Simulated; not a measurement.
# CH₇BGe: a spread of methods and bases

How do the results and run time of CH₇BGe respond when the settings are drawn wide?

Method: the settings change from run to run; program: unnamed code, Gaussian basis.

## Step 1: The molecule

The structure was relaxed beforehand with PBE0-D4 in a triple-zeta def2 set.

SMILES `B[CH2][GeH3]`, 10 atoms, charge 0, spin multiplicity 1.

Atoms are counted from 1 here; the program's logs count them from 0.

Bond lengths: B1–C2 1.526 Å, B1–H4 1.199 Å, B1–H5 1.199 Å, C2–Ge3 1.994 Å, C2–H6 1.092 Å, C2–H7 1.092 Å, Ge3–H8 1.536 Å, Ge3–H9 1.536 Å, Ge3–H10 1.537 Å. Angles: C2–B1–H4 120.6°, C2–B1–H5 120.6°, H4–B1–H5 118.6°, B1–C2–Ge3 102.4°, B1–C2–H6 116.7°, B1–C2–H7 116.7°, Ge3–C2–H6 104.1°, Ge3–C2–H7 103.8°, H6–C2–H7 111.1°, C2–Ge3–H8 110.6°, C2–Ge3–H9 110.9°, C2–Ge3–H10 107.1°, H8–Ge3–H9 109.5°, H8–Ge3–H10 109.5°, H9–Ge3–H10 109.3°.

## Step 2: revPBE0/def2-TZVPD

This run has charge -1, multiplicity 2.

The input, in.yaml:

```yaml
crystal:
  periodic: [false, false, false]
  atoms:
    - {symbol: B, position_ang: [-0.924239, 0.052751, -1.201551]}
    - {symbol: C, position_ang: [0.528976, 0.032253, -0.736664]}
    - {symbol: Ge, position_ang: [0.342754, -0.065913, 1.245956]}
    - {symbol: H, position_ang: [-1.520836, -0.970930, -1.383452]}
    - {symbol: H, position_ang: [-1.516828, 1.089408, -1.305211]}
    - {symbol: H, position_ang: [1.109597, 0.941420, -0.903626]}
    - {symbol: H, position_ang: [1.110950, -0.856891, -0.987083]}
    - {symbol: H, position_ang: [-0.346190, -1.374739, 1.659480]}
    - {symbol: H, position_ang: [-0.462760, 1.127825, 1.780463]}
    - {symbol: H, position_ang: [1.761577, -0.026286, 1.834590]}
basis:
  gaussian: {orbitals: def2-TZVPD}
total_charge: -1
magnetization: {spin_polarized: true, initial_magnetization: 1}
hamiltonian: {xc: {name: revPBE0}}
```

Launch:

```bash
> dft run in.yaml --threads 2 --pin off --events-out ev --progress --plain --max-ram 4352MiB
```

Standard output:

```text
Functional definition: revPBE0
  name "revPBE0"
  cite "Zhang & Yang, Phys. Rev. Lett. 80, 890 (1998) doi:10.1103/PhysRevLett.80.890"
  cite "Adamo & Barone, J. Chem. Phys. 110, 6158 (1999) doi:10.1063/1.478522"
  cite "Perdew, Burke & Ernzerhof, Phys. Rev. Lett. 77, 3865 (1996) doi:10.1103/PhysRevLett.77.3865"
  parameter a = 0.25
  parameter kappa = 1.245
  parameter beta = 0.06672455060314922
  exchange = (1 - a)*pbe_x(kappa = kappa, mu = beta*pi^2/3) + a*exact_x
  correlation = pbe_c(beta = beta)
1122 factors; their error is unknown
mean field evaluation 1: about -58336.2428 eV, gradient 3.0e1 eV
mean field evaluation 2: about -58328.4108 eV, gradient 4.6e1 eV
mean field evaluation 4: about -58340.4945 eV, gradient 2.8e0 eV
mean field evaluation 8: about -58340.5313 eV, gradient 8.5e-2 eV
mean field evaluation 16: about -58340.7536 eV, gradient 2.1e-3 eV
mean field evaluation 32: about -58340.1210 eV, gradient 4.7e-1 eV
mean field -58340.75358991 eV, -2143.9831496463 hartree, gradient 2.7e-5 eV, S^2 0.755546; 3 other end points of the search recorded, 0 dependent functions left out
reference -58340.75365972 eV, -2143.9831522117 hartree; 26, 25 occupied and 165, 166 virtual orbitals, 1122 factors
Total energy: -58340.75365972 eV, -2143.9831522117 hartree
```

Wall time 10 s (2 threads of Arm Neoverse V2, shared host); peak memory 0.55 GiB.

⟨S²⟩ 0.756.

## Step 3: PBE/x2c-TZVPPall

This run has multiplicity 3, density fitting with def2-universal-jkfit, a point charge of -1.00 e beside it.

Edit in.yaml of step 2 so:

```diff
@@ -14,5 +14,5 @@
 basis:
-  gaussian: {orbitals: def2-TZVPD}
-total_charge: -1
-magnetization: {spin_polarized: true, initial_magnetization: 1}
-hamiltonian: {xc: {name: revPBE0}}
+  gaussian: {orbitals: x2c-TZVPPall, fitting: {mean_field: def2-universal-jkfit}, point_charges: [{charge: -1.00, position_ang: [4.513, -0.767, 0.447]}]}
+magnetization: {spin_polarized: true, initial_magnetization: 2}
+hamiltonian: {xc: {name: PBE}}
+output: {forces: true}
```

Same command.

Standard output, cut to the lines that bear on the results:

```text
Functional definition: PBE
  name "PBE"
  cite "Perdew, Burke & Ernzerhof, Phys. Rev. Lett. 77, 3865 (1996) doi:10.1103/PhysRevLett.77.3865"
  parent pbe
[...]
542 factors; integrals over basis functions are off by at most 1.1e0 eV
[...]
mean field -58923.98134727 eV, -2165.4163744030 hartree, gradient 1.6e-5 eV, S^2 2.004916; 7 other end points of the search recorded, 0 dependent functions left out
[...]
reference -58923.98139660 eV, -2165.4163762160 hartree; 26, 24 occupied and 182, 184 virtual orbitals, 542 factors
Total energy: -58923.98139660 eV, -2165.4163762160 hartree
Relativity: scalar
Atom 0 at    -0.924239     0.052751    -1.201551 Å, force    -1.745796    -2.334267    -0.426745 eV/Å
Atom 1 at     0.528976     0.032253    -0.736664 Å, force     1.991495     1.345009     1.038107 eV/Å
Atom 2 at     0.342754    -0.065913     1.245956 Å, force    -0.610631    -0.028428     0.384945 eV/Å
Atom 3 at    -1.520836    -0.970930    -1.383452 Å, force    -0.687669     0.054009     0.049521 eV/Å
Atom 4 at    -1.516828     1.089408    -1.305211 Å, force    -0.004437     0.984885    -0.434214 eV/Å
Atom 5 at     1.109597     0.941420    -0.903626 Å, force     0.573999    -0.053069     0.258716 eV/Å
Atom 6 at     1.110950    -0.856891    -0.987083 Å, force     0.108471    -0.041940    -0.975303 eV/Å
Atom 7 at    -0.346190    -1.374739     1.659480 Å, force    -0.120965    -0.037397    -0.058216 eV/Å
Atom 8 at    -0.462760     1.127825     1.780463 Å, force    -0.113177     0.078992    -0.017370 eV/Å
Atom 9 at     1.761577    -0.026286     1.834590 Å, force     0.871981    -0.014880     0.154264 eV/Å
Dipole moment:     0.956243     0.008831     0.460007 e Å
```

It took 14 s on 2 threads of Arm Neoverse V2, shared host; peak memory 0.4 GiB.

Largest force 2.946 eV/Å, dipole 5.10 D, ⟨S²⟩ 2.005.

## Step 4: PBEsol/def2-mTZVPP

This run has density fitting with cc-pVTZ-jkfit, a grid of angular degree 23, D3(BJ) dispersion, high accuracy.

Edit in.yaml of step 3 so:

```diff
@@ -14,5 +14,5 @@
 basis:
-  gaussian: {orbitals: x2c-TZVPPall, fitting: {mean_field: def2-universal-jkfit}, point_charges: [{charge: -1.00, position_ang: [4.513, -0.767, 0.447]}]}
-magnetization: {spin_polarized: true, initial_magnetization: 2}
-hamiltonian: {xc: {name: PBE}}
+  gaussian: {orbitals: def2-mTZVPP, fitting: {mean_field: cc-pVTZ-jkfit}, final_grid: {core_spheres: 8, valence_spheres: 7, degree: 23}}
+hamiltonian: {xc: {name: PBEsol}, dispersion: d3bj}
+accuracy: high
 output: {forces: true}
```

Launched as before.

Standard output, cut to the lines that bear on the results:

```text
Functional definition: PBEsol
  name "PBEsol"
  cite "Perdew et al., Phys. Rev. Lett. 100, 136406 (2008) doi:10.1103/PhysRevLett.100.136406"
  cite "Perdew, Burke & Ernzerhof, Phys. Rev. Lett. 77, 3865 (1996) doi:10.1103/PhysRevLett.77.3865"
  parent pbesol
[...]
575 factors; integrals over basis functions are off by at most 2.5e-1 eV
[...]
mean field -58283.79060553 eV, -2141.8897985809 hartree, gradient 8.9e-9 eV, S^2 0.000000; 0 other end points of the search recorded, 0 dependent functions left out
[...]
reference -58283.79060942 eV, -2141.8897987240 hartree; 25, 25 occupied and 84, 84 virtual orbitals, 575 factors
Total energy: -58283.85904953 eV, -2141.8923138515 hartree
Atom 0 at    -0.924239     0.052751    -1.201551 Å, force     0.171467    -0.006190     0.129301 eV/Å
Atom 1 at     0.528976     0.032253    -0.736664 Å, force    -0.277095    -0.000493     0.009041 eV/Å
Atom 2 at     0.342754    -0.065913     1.245956 Å, force    -0.089536    -0.003655     0.005410 eV/Å
Atom 3 at    -1.520836    -0.970930    -1.383452 Å, force    -0.110768    -0.215843    -0.041805 eV/Å
Atom 4 at    -1.516828     1.089408    -1.305211 Å, force    -0.109711     0.219714    -0.024590 eV/Å
Atom 5 at     1.109597     0.941420    -0.903626 Å, force     0.198484     0.312752    -0.053618 eV/Å
Atom 6 at     1.110950    -0.856891    -0.987083 Å, force     0.198448    -0.306077    -0.081427 eV/Å
Atom 7 at    -0.346190    -1.374739     1.659480 Å, force    -0.028987    -0.065074     0.017615 eV/Å
Atom 8 at    -0.462760     1.127825     1.780463 Å, force    -0.035410     0.060429     0.024046 eV/Å
Atom 9 at     1.761577    -0.026286     1.834590 Å, force     0.083108     0.004437     0.016026 eV/Å
Dipole moment:     0.232367    -0.005373     0.107252 e Å
```

It took 0.7 s on 2 threads of Arm Neoverse V2, shared host.

Largest force 0.374 eV/Å, dipole 1.23 D.

## Step 5: wB97/ANO-RCC-VTZP

Set apart from the defaults: atoms shaken by 0.03 Å, the search for lower states set to off.

The input, in.yaml:

```yaml
crystal:
  periodic: [false, false, false]
  atoms:
    - {symbol: B, position_ang: [-0.927825, 0.089220, -1.207653]}
    - {symbol: C, position_ang: [0.510640, 0.050498, -0.730184]}
    - {symbol: Ge, position_ang: [0.357540, -0.038577, 1.226910]}
    - {symbol: H, position_ang: [-1.484763, -0.974576, -1.358403]}
    - {symbol: H, position_ang: [-1.533303, 1.080434, -1.325142]}
    - {symbol: H, position_ang: [1.118354, 0.944825, -0.867947]}
    - {symbol: H, position_ang: [1.113832, -0.843861, -0.969597]}
    - {symbol: H, position_ang: [-0.311987, -1.391464, 1.676074]}
    - {symbol: H, position_ang: [-0.470383, 1.131343, 1.757867]}
    - {symbol: H, position_ang: [1.789484, -0.048388, 1.864933]}
basis:
  gaussian: {orbitals: ANO-RCC-VTZP}
hamiltonian: {xc: {name: wB97}}
scf: {lower_state_search: off}
```

Launched as before.

Standard output, cut to the lines that bear on the results:

```text
Functional definition: wB97
  name "wB97"
  cite "Chai & Head-Gordon, J. Chem. Phys. 128, 084106 (2008) doi:10.1063/1.2834918"
  cite "Becke, J. Chem. Phys. 107, 8554 (1997) doi:10.1063/1.475007"
[...]
  # The coefficients of nought are those of the uniform gas.
[...]
      + integral(e_c_pw_opposite_spin*poly(b97_u_opposite, 1, cos1, cos2, cos3, cos4))
[...]
1347 factors; their error is unknown
504 factors; integrals over basis functions are off by at most 7.1e-5 eV
[...]
mean field -58945.02134980 eV, -2166.1895802346 hartree, gradient 9.3e-6 eV, S^2 0.000000; 0 other end points of the search recorded, 0 dependent functions left out
reference -58945.02133268 eV, -2166.1895796055 hartree; 25, 25 occupied and 176, 176 virtual orbitals, 1347 factors
Total energy: -58945.02133268 eV, -2166.1895796055 hartree
Relativity: scalar
Checks for a lower state left out: stability, starts, cluster_reference, orbital_swaps, neighbouring_geometries, increment
```

Wall time 8.5 s (2 threads of Arm Neoverse V2, shared host); peak memory 0.43 GiB.

## Step 6: MP2/def2-TZVPD

The input, in.yaml:

```yaml
crystal:
  periodic: [false, false, false]
  atoms:
    - {symbol: B, position_ang: [-0.924239, 0.052751, -1.201551]}
    - {symbol: C, position_ang: [0.528976, 0.032253, -0.736664]}
    - {symbol: Ge, position_ang: [0.342754, -0.065913, 1.245956]}
    - {symbol: H, position_ang: [-1.520836, -0.970930, -1.383452]}
    - {symbol: H, position_ang: [-1.516828, 1.089408, -1.305211]}
    - {symbol: H, position_ang: [1.109597, 0.941420, -0.903626]}
    - {symbol: H, position_ang: [1.110950, -0.856891, -0.987083]}
    - {symbol: H, position_ang: [-0.346190, -1.374739, 1.659480]}
    - {symbol: H, position_ang: [-0.462760, 1.127825, 1.780463]}
    - {symbol: H, position_ang: [1.761577, -0.026286, 1.834590]}
basis:
  gaussian: {orbitals: def2-TZVPD}
hamiltonian: {xc: {name: HF}}
correlation: {method: mp2}
```

Launched as before.

Standard output:

```text
Functional definition: HF
  name "HF"
  cite "Fock, Z. Phys. 61, 126 (1930) doi:10.1007/BF01340294"
  parent pbe
  exchange = exact_x
  correlation = 0
1336 factors; integrals over basis functions are off by at most 1.0e-3 eV
mean field evaluation 1: about -58284.1919 eV, gradient 2.8e1 eV
mean field evaluation 2: about -58284.2167 eV, gradient 2.8e1 eV
mean field evaluation 4: about -58286.6319 eV, gradient 3.4e0 eV
mean field evaluation 8: about -58286.6714 eV, gradient 4.3e-4 eV
mean field -58286.67144895 eV, -2141.9956676240 hartree, gradient 2.8e-6 eV, S^2 0.000000; 0 other end points of the search recorded, 0 dependent functions left out
11 core orbitals not correlated: weight in the atoms' cores, before any rotation towards them, 1.000 or more for the frozen orbitals, at most 0.000 for the correlated occupied ones
reference -58286.67144895 eV, -2141.9956676240 hartree; 14, 14 occupied and 166, 166 virtual orbitals, 1336 factors
second order -14.54136546 eV of doubles, -0.00000000 eV of singles
Total energy: -58301.21281441 eV, -2142.5300529482 hartree
```

It took 2.6 s on 2 threads of Arm Neoverse V2, shared host; peak memory 0.44 GiB.

[end of part 1 of 2]
